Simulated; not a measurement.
Crystal: ScCo.

```
Co Sc
1.0
     3.01380    0.00000    0.00000
     0.00000    3.01380    0.00000
     0.00000    0.00000    3.01380
Co Sc
1 1
Direct
  0.00000 0.00000 0.00000
  0.50000 0.50000 0.50000
```

The cell isn't the ideal one: volume scaled by 0.88.

* Program: an electronic-structure code
* Task: relaxation of cell and atoms
* Functional: LDA
* Potentials or basis: built-in PAW
* Cutoff: 420 eV (not typed: the program's choice for these potentials)
* k mesh: 8 × 8 × 8
* Occupations: gaussian, width 0.01 eV
* Spin: collinear spin, ferromagnetic start
* Starting moments: [2.0, 0.0] μB
* Hubbard terms: Co d U = 8 eV, Sc d U = 8 eV

At the start: volume 13.69 Å³/atom.

Problem. Where does the relaxation end?

Solution. 

Step by step:
| step | energy change (eV) | largest force (eV/Å) | volume (Å³) |
| --- | --- | --- | --- |
| 1 | 0.0000 | 0.0000 | 27.37 |
| 2 | -0.3180 | 0.0000 | 31.50 |
| 3 | -0.3316 | 0.0000 | 32.37 |
| 4 | -0.3326 | 0.0000 | 32.83 |
| 5 | -0.3328 | 0.0000 | 32.73 |
| 6 | -0.3328 | 0.0000 | 32.74 |
| 7 | -0.3488 | 0.0000 | 32.74 |
| 8 | -0.3498 | 0.0000 | 33.03 |
| 9 | -0.3498 | 0.0000 | 33.10 |
| 10 | -0.3500 | 0.0000 | 33.10 |
| 11 | -0.3836 | 0.0000 | 33.10 |
| 12 | -0.3928 | 0.0000 | 34.76 |
| 13 | -0.3947 | 0.0000 | 34.33 |
| 14 | -0.3947 | 0.0000 | 34.35 |
| 15 | -0.3956 | 0.0000 | 34.35 |
| 16 | -0.3978 | 0.0000 | 34.35 |
| 17 | -0.3985 | 0.0000 | 34.27 |
| 18 | -0.3985 | 0.0000 | 34.31 |
| 19 | -0.3985 | 0.0000 | 34.31 |
| 20 | -0.3985 | 0.0000 | 34.31 |

Final structure:
```yaml
crystal:
  lattice:
    - [3.22785, 0.00000, 0.00000]
    - [0.00000, 3.26009, 0.00000]
    - [0.00000, 0.00000, 3.26009]
  atoms:
    - { symbol: Co, position: [0.00000, 0.00000, 0.00000] }
    - { symbol: Sc, position: [0.50000, 0.50000, 0.50000] }
```

Caveat: the magnetic or orbital state may not be the lowest; the plane-wave basis is chosen anew once the cell has moved, so the energies of steps on either side of that aren't comparable; the PAW data sets come from PBE, with cores solved anew for the run's functional, which leaves a small shift of forces and pressure; the U is typed as a test and isn't derived for this compound.

Timing: a run of the LDA+U cell relaxation behind this (2 atoms in its input) took 99 s of wall time on one thread of Intel Xeon 6975P-C (Granite Rapids). Launch command: `dft run input.yaml --threads 1 --pin off --max-ram 2560MiB --backend cpu --events-out ev --progress --plain --runs-dir out`. The host was shared, and the program was a development build.
